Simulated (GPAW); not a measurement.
# Tl3Ge (I4/mmm) in GPAW: single point with LDA

Aim: the single point of Tl3Ge with LDA.

Everything below comes from runs of GPAW 26.7.0. Logs are shortened: lines on timing, memory, paths and dates and some standing lists are left out, and cuts for length are marked. The log counts tension as positive stress, the text compression.

## Step 1: The crystal as given

It takes space group I4/mmm (No. 139, tetragonal). Conventional cell: a = 5.344 Å, b = 5.344 Å, c = 7.909 Å, α = 90.00°, β = 90.00°, γ = 90.00°. Tl (site symmetry 4/mmm) has 8 Tl at 3.32 Å and 4 Ge at 3.78 Å as nearest neighbours. Tl (site symmetry -4m2) is surrounded by 8 Tl at 3.32 to 3.78 Å and 4 Ge at 3.32 Å. Ge (site symmetry 4/mmm) has 12 Tl at 3.32 to 3.78 Å as nearest neighbours.

The cell comes from a database or a generator and needn't be the stable form of this composition.

## Step 2: Single point, LDA

Contents of run.py:

```python
from ase import Atoms
from ase.dft.bandgap import bandgap
from ase.io import write
from ase.units import GPa
from gpaw import GPAW, PW

atoms = Atoms(['Tl', 'Tl', 'Tl', 'Ge'],
              cell=[[-2.672173, 2.672173, 3.954706],
                    [2.672173, -2.672173, 3.954706],
                    [2.672173, 2.672173, -3.954706]],
              scaled_positions=[[0.5, 0.5, 0.0],
                                [0.25, 0.75, 0.5],
                                [0.75, 0.25, 0.5],
                                [0.0, 0.0, 0.0]],
              pbc=True)

calc = GPAW(mode=PW(600),
            xc='LDA',
            kpts={'size': (7, 7, 7), 'gamma': True},
            occupations={'name': 'methfessel-paxton', 'order': 0, 'width': 0.1},
            nbands=35,
            convergence={'density': 1e-05, 'energy': 1e-05},
            maxiter=150,
            txt='gpaw.txt')
atoms.calc = calc
energy = atoms.get_potential_energy()
forces = atoms.get_forces()
stress = atoms.get_stress()
calc.write('gs.gpw')
write('result.traj', atoms)
print(f'Energy: {energy:.6f} eV')
print('Forces (eV/A):')
print(forces.round(4))
print('Stress (GPa):', (stress / GPa).round(3))
print('Fermi level:', round(calc.get_fermi_level(), 4), 'eV')
print(f'Gap: {bandgap(calc)[0]:.4f} eV, direct: {bandgap(calc, direct=True)[0]:.4f} eV')
```

Potentials or basis: the program's PAW data sets (release 1.2.1) made for this functional, pw.

On the command line:

```
OMP_NUM_THREADS=1 python run.py
```

gpaw.txt:

```text
__  _  _
 | _ |_)|_||  |
 |__||  | ||/\| - 26.7.0

Input parameters:
  mode=PW(ecut=600.0),
  convergence={'density': 1e-05, 'energy': 1e-05},
  kpts=MonkhorstPack(size=(7, 7, 7), gamma=True),
  maxiter=150,
  nbands=35,
  occupations=Occupations(name='methfessel-paxton', order=0, width=0.1),
  xc=XC(name='LDA')

Diagonalizing LCAO Hamiltonian
Converting LCAO to pw mode

       Tl
         Tl

             Tl

       Ge

Atoms  # Å, Bohr magnetons
|   | symbol |        x |        y |        z |    initial magnetic moments |
|---|--------|----------|----------|----------|-----------------------------|
| 0 |     Tl | 0.000000 | 0.000000 | 3.954706 | ( 0.0000,  0.0000,  0.0000) |
| 1 |     Tl | 2.672173 | 0.000000 | 1.977353 | ( 0.0000,  0.0000,  0.0000) |
| 2 |     Tl | 0.000000 | 2.672173 | 1.977353 | ( 0.0000,  0.0000,  0.0000) |
| 3 |     Ge | 0.000000 | 0.000000 | 0.000000 | ( 0.0000,  0.0000,  0.0000) |

Unit cell  # Å
| periodic |         x |         y |         z |  lengths |     angles |
|----------|-----------|-----------|-----------|----------|------------|
|      yes | -2.672173 |  2.672173 |  3.954706 | 5.469983 | 121.513854 |
|      yes |  2.672173 | -2.672173 |  3.954706 | 5.469983 | 121.513854 |
|      yes |  2.672173 |  2.672173 | -3.954706 | 5.469983 |  87.397337 |

Number of symmetries: 16
Symmetry operations  # r_c * U_cc + t_c -> r_c
|    | kind |            matrix            |
|----|------|------------------------------|
|  0 |  σ   |  1, 1, 1,  0, 0,-1,  0,-1, 0 |
|  1 |  C4  |  1, 1, 1,  0, 0,-1, -1, 0, 0 |
|  2 |  E   |  1, 0, 0,  0, 1, 0,  0, 0, 1 |
|  3 |  σ   |  1, 0, 0,  0, 1, 0, -1,-1,-1 |
|  4 |  σ   |  0, 1, 0,  1, 0, 0,  0, 0, 1 |
|  5 |  C2  |  0, 1, 0,  1, 0, 0, -1,-1,-1 |
|  6 |  C2  |  0, 0, 1, -1,-1,-1,  1, 0, 0 |
|  7 |  S4  |  0, 0, 1, -1,-1,-1,  0, 1, 0 |
|  8 |  C4  |  0, 0,-1,  1, 1, 1,  0,-1, 0 |
|  9 |  σ   |  0, 0,-1,  1, 1, 1, -1, 0, 0 |
| 10 |  σ   |  0,-1, 0, -1, 0, 0,  1, 1, 1 |
| 11 |  C2  |  0,-1, 0, -1, 0, 0,  0, 0,-1 |
| 12 |  C2  | -1, 0, 0,  0,-1, 0,  1, 1, 1 |
| 13 |  i   | -1, 0, 0,  0,-1, 0,  0, 0,-1 |
| 14 |  S4  | -1,-1,-1,  0, 0, 1,  1, 0, 0 |
| 15 |  C2  | -1,-1,-1,  0, 0, 1,  0, 1, 0 |

BZ-sampling:
  Number of BZ points: 343
  Number of IBZ points: 40

  Monkhorst-Pack size: [7, 7, 7]
  Monkhorst-Pack shift: [0, 0, 0]

K-points  # in reciprocal-cell coordinates
|     |                                coordinates |     weight |
|-----|--------------------------------------------|------------|
|   0 | (  0.00000000,   0.00000000,   0.00000000) | 0.00291545 |
|   1 | (  0.14285714,  -0.14285714,   0.00000000) | 0.01166181 |
|   2 | (  0.14285714,  -0.14285714,   0.14285714) | 0.01166181 |
|   3 | (  0.14285714,   0.00000000,   0.00000000) | 0.02332362 |
|   4 | (  0.14285714,   0.14285714,  -0.14285714) | 0.00583090 |
|   5 | (  0.28571429,  -0.28571429,   0.00000000) | 0.01166181 |
|   6 | (  0.28571429,  -0.28571429,   0.14285714) | 0.02332362 |
|   7 | (  0.28571429,  -0.28571429,   0.28571429) | 0.01166181 |
|   8 | (  0.28571429,  -0.14285714,   0.00000000) | 0.04664723 |
|   9 | (  0.28571429,  -0.14285714,   0.14285714) | 0.02332362 |
| ... |                                            |            |
|  39 | (  0.42857143,   0.42857143,   0.42857143) | 0.02332362 |

Plane wave coefficients: 3793
Cutoff: 600.0 eV

Spin-components: 1 (collinear spins)
Bands:           35
Projectors:      23
Spin-degeneracy: 2
Datatype:        complex128

Parallelization:
  kpt:    1
  domain: 1
  band:   1

Density:
  Valence electrons: 43.0
  Components: 1
  Grid points: [32 32 32]
  Charge: 0.0  # |e|

Potential:
  Grid points: [32 32 32]

species:
  Tl:
    name:    Thallium
    Z:       81.0
    valence: 13
    core:    68
    charge:  0.0  # [|e|]
    compensation charges:
      type: gauss
      rc: 0.38  # [Å]
      lmax: 2
    cutoffs:
      filter: 2.11  # [Å]
      core: 2.55  # [Å]
    projectors
    | kind |    occ | energy [eV] | rcut [Å] |
    |------|--------|-------------|----------|
    |   6s |  2.000 |      -9.777 |    1.212 |
    |   6p |  1.000 |      -2.584 |    1.270 |
    |   5d | 10.000 |     -15.654 |    1.191 |
    |    s |        |      17.435 |    1.212 |
    |    p |        |      24.627 |    1.270 |
    |    d |        |      11.557 |    1.191 |

    Using partial waves for Tl as LCAO basis

  Ge:
    name:    Germanium
    Z:       32.0
    valence: 4
    core:    28
    charge:  0.0  # [|e|]
    compensation charges:
      type: gauss
      rc: 0.32  # [Å]
      lmax: 2
    cutoffs:
      filter: 1.77  # [Å]
      core: 3.42  # [Å]
    projectors
    | kind |    occ | energy [eV] | rcut [Å] |
    |------|--------|-------------|----------|
    |   4s |  2.000 |     -11.940 |    1.005 |
    |   4p |  2.000 |      -4.047 |    1.005 |
    |    s |        |      15.272 |    1.005 |
    |    p |        |      23.164 |    1.005 |
    |    d |        |       0.000 |    1.005 |

    Using partial waves for Ge as LCAO basis

Reference energy: -1706261.330268  # eV

eigensolver:
  PPCG
  Converge bands: occupied
  niter=2

density mixing:
  MSR1-Mixer
  Pratt-step length: 0.05
  Maximum mixing coefficient: 0.75
  Old densities: 10
  SVD Regularization: 0.005
  Good broyden scale: 1.0
  Trust region scale: 1.0
  Backstep threshold: 4.0
  History deletion threshold: 6.0
  Fourier metric: weight=20.0, sigma=0.015

occupation numbers:
  Methfessel-Paxton:
    width: 0.1000  # eV
    order: 0

poisson solver:
  ecut: 4800.0  # eV

xc functional:
  name: None

convergence criteria:
- Maximum integral of absolute [dens]ity change: 1e-05 electrons / valence electron
- Maximum [total energy] change in last 3 cyles: 1e-05 eV / valence electron
- Maximum integral of absolute [eigenst]ate change: 4e-08 eV^2 / valence electron
maximum number of iterations: 150

SCF iterations
|iter     | |      energy | eigst |  dens |
|---------|-|-------------|-------|-------|
|iter:   1| |  -14.218750 | -0.13 |       |
|iter:   2| |  -14.198710 | -2.21 | -1.56 |
|iter:   3| |  -14.055918 | -2.11 | -1.60 |
|iter:   4| |  -14.051025 | -3.58 | -2.10 |
|iter:   5| |  -14.051051 | -4.56 | -2.44 |
|iter:   6| |  -14.050825c| -4.85 | -2.80 |
|iter:   7| |  -14.050839c| -6.06 | -3.82 |
|iter:   8| |  -14.050841c| -6.92 | -4.28 |
|iter:   9| |  -14.050842c| -7.47c| -5.00 |
|iter:  10| |  -14.050842c| -8.09c| -5.33c|

Converged in 10 steps
Energy contributions relative to reference atoms: (reference = -1706261.330268)

Energy contributions:
  Kinetic:           4.236172
  Coulomb:          -4.943737
  Zero:              0.220961
  External:          0.000000
  Xc:              -13.555434
  Entropy:          -0.017607
  Spinorbit:         0.000000
  ----------------------------
  Free energy:     -14.059645
  Extrapolated:    -14.050842

dipole moment: (-19.925316, -19.925316, 3.393540)  # |e|*Ang

Fermi level: 6.048
Eigenvalues  # (at kpt = [0.000, 0.000, 0.000])
| band index |      eig [eV] | occ [0-2] |
|------------|---------------|-----------|
|          0 |        -5.452 |     2.000 |
|        ... |               |           |
|         14 |        -4.851 |     2.000 |
|         15 |        -4.060 |     2.000 |
|         16 |         0.427 |     2.000 |
|         17 |         2.140 |     2.000 |
|         18 |         4.071 |     2.000 |
|         19 |         5.861 |     1.992 |
[... 8 lines left out ...]
|         28 |        12.043 |     0.000 |
|         29 |        12.459 |     0.000 |
|        ... |               |           |
|         34 |        19.492 |     0.000 |

No gap
No difference between direct/indirect transitions

Forces  # eV/Ang
|       x |       y |       z |
|---------|---------|---------|
| 0.00000 | 0.00000 | 0.00000 |  # Tl   0
| 0.00000 | 0.00000 | 0.00000 |  # Tl   1
| 0.00000 | 0.00000 | 0.00000 |  # Tl   2
| 0.00000 | 0.00000 | 0.00000 |  # Ge   3

Stress tensor  # eV/Ang^3
|        x |        y |        z |
|----------|----------|----------|
| 0.028571 | 0.000000 | 0.000000 |
| 0.000000 | 0.028571 | 0.000000 |
| 0.000000 | 0.000000 | 0.027275 |

# Writing to gs.gpw (mode='')
```

stdout:

```text
Energy: -14.050842 eV
Forces (eV/A):
[[0. 0. 0.]
 [0. 0. 0.]
 [0. 0. 0.]
 [0. 0. 0.]]
Stress (GPa): [4.578 4.578 4.37  0.    0.    0.   ]
Fermi level: 6.0483 eV
Gap: 0.0000 eV, direct: 0.0000 eV
```

Wall time 84 s (1 thread of Arm Neoverse V1, shared host); peak memory 0.29 GiB.

What came out:

| Quantity | Value |
| --- | --- |
| Free energy | -14.0596 eV |
| Pressure | -4.5 GPa |
| Band gap on the k mesh | none (metal or under the smearing width) |
